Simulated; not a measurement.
Geometry optimisation, DFT PBE-D3(BJ), scalar-relativistic, plane waves, PAW.

Input file:

```yaml
accuracy: low
crystal:
  lattice:
    - [-6.8513, 0.0, 0.0]
    - [0.0, -7.3761, 0.0]
    - [-1.385429, 0.0, 6.563883]
  atoms:
    - { symbol: Si, position: [0.48946, 0.5, 0.23495] }
    - { symbol: Si, position: [0.51054, 0.5, 0.76505] }
    - { symbol: Si, position: [0.18933, 0.62804, 0.5781] }
    - { symbol: Si, position: [0.81067, 0.62804, 0.4219] }
    - { symbol: O, position: [0.0, 0.54136, 0.5] }
    - { symbol: O, position: [0.0, 0.05185, 0.0] }
    - { symbol: O, position: [0.87197, 0.81142, 0.29236] }
    - { symbol: O, position: [0.12803, 0.81142, 0.70764] }
    - { symbol: O, position: [0.86568, 0.15874, 0.37777] }
    - { symbol: O, position: [0.13432, 0.15874, 0.62223] }
    - { symbol: O, position: [0.28508, 0.48923, 0.72051] }
    - { symbol: O, position: [0.71492, 0.48923, 0.27949] }
    - { symbol: Si, position: [0.98946, 0.0, 0.23495] }
    - { symbol: Si, position: [0.01054, 0.0, 0.76505] }
    - { symbol: Si, position: [0.68933, 0.12804, 0.5781] }
    - { symbol: Si, position: [0.31067, 0.12804, 0.4219] }
    - { symbol: O, position: [0.5, 0.04136, 0.5] }
    - { symbol: O, position: [0.5, 0.55185, 0.0] }
    - { symbol: O, position: [0.37197, 0.31142, 0.29236] }
    - { symbol: O, position: [0.62803, 0.31142, 0.70764] }
    - { symbol: O, position: [0.36568, 0.65874, 0.37777] }
    - { symbol: O, position: [0.63432, 0.65874, 0.62223] }
    - { symbol: O, position: [0.78508, 0.98923, 0.72051] }
    - { symbol: O, position: [0.21492, 0.98923, 0.27949] }
    - { symbol: P, position: [0.69515, 0.2348577, 0.0564474], spin: 1.0 }
magnetization:
  spin_polarized: true
basis:
  ecutwfc: 420.0
kpoints:
  mp_grid: { grid: [1, 1, 2] }
hamiltonian:
  xc: pbe
  dispersion: d3bj
  pseudopotentials: { kind: paw, paw: { folder: soft_1 } }
scf:
  occupations: { method: fermi_dirac, width: 0.05 }
  lower_state_search: "off"
relax:
  f_tol: 0.08
  max_steps: 25
  adjacent_minimum: "off"
```

Run as:

```bash
$ dft run input.yaml --threads 1 --pin off --max-ram 3072MiB --backend cpu --events-out ev --progress --plain --runs-dir out
```

Problem. Where does it end, and by what steps?

Solution. It converged. Limits of this set-up: coarse k mesh, low accuracy level. After 13 steps the energy has fallen by 1.808 eV; P25 moved furthest, 2.34 Å.

| step | energy less start (eV) | largest force component (eV/Å) | accepted |
| --- | --- | --- | --- |
| 0 | 0.0000 | 1.420 | yes |
| 1 | -0.4989 | 1.022 | yes |
| 2 | -0.8391 | 0.615 | yes |
| 3 | -0.9978 | 0.525 | yes |
| 4 | -1.1166 | 0.409 | yes |
| 5 | -1.2272 | 0.340 | yes |
| 6 | -1.3352 | 0.281 | yes |
| 7 | -1.4424 | 0.260 | yes |
| 8 | -1.5379 | 0.254 | yes |
| 9 | -1.6164 | 0.219 | yes |
| 10 | -1.6840 | 0.220 | yes |
| 11 | -1.7487 | 0.175 | yes |
| 12 | -1.7963 | 0.092 | yes |
| 13 | -1.8083 | 0.035 | yes |

```xyz
25
Lattice="-6.8513 0.0000 0.0000 0.0000 -7.3761 0.0000 -1.3854 0.0000 6.5639" Properties=species:S:1:pos:R:3
Si -3.739 -3.761 1.552
Si -4.581 -3.761 5.021
Si -2.134 -4.720 3.781
Si -6.179 -4.728 2.807
O -0.725 -4.062 3.305
O -0.099 -0.452 -0.017
O -6.440 -6.073 1.953
O -1.910 -6.081 4.619
O -6.311 -1.329 2.330
O -1.940 -1.355 4.187
O -2.976 -3.748 4.778
O -5.343 -3.765 1.796
Si -7.070 -0.128 1.544
Si -1.251 -0.133 4.998
Si -5.538 -1.020 3.730
Si -2.780 -1.010 2.833
O -4.140 -0.273 3.358
O -3.450 -4.015 0.007
O -3.115 -2.334 1.985
O -5.246 -2.347 4.594
O -3.012 -4.929 2.420
O -5.284 -4.950 4.158
O -6.536 -7.432 4.576
O -1.782 -7.441 1.964
P -3.865 0.398 0.295
```

Time of the run: 100 s on 1 thread of Intel(R) Xeon(R) Platinum 8175M CPU @ 2.50GHz (Skylake/Cascade Lake), on a shared host, peak memory 0.65 GiB.
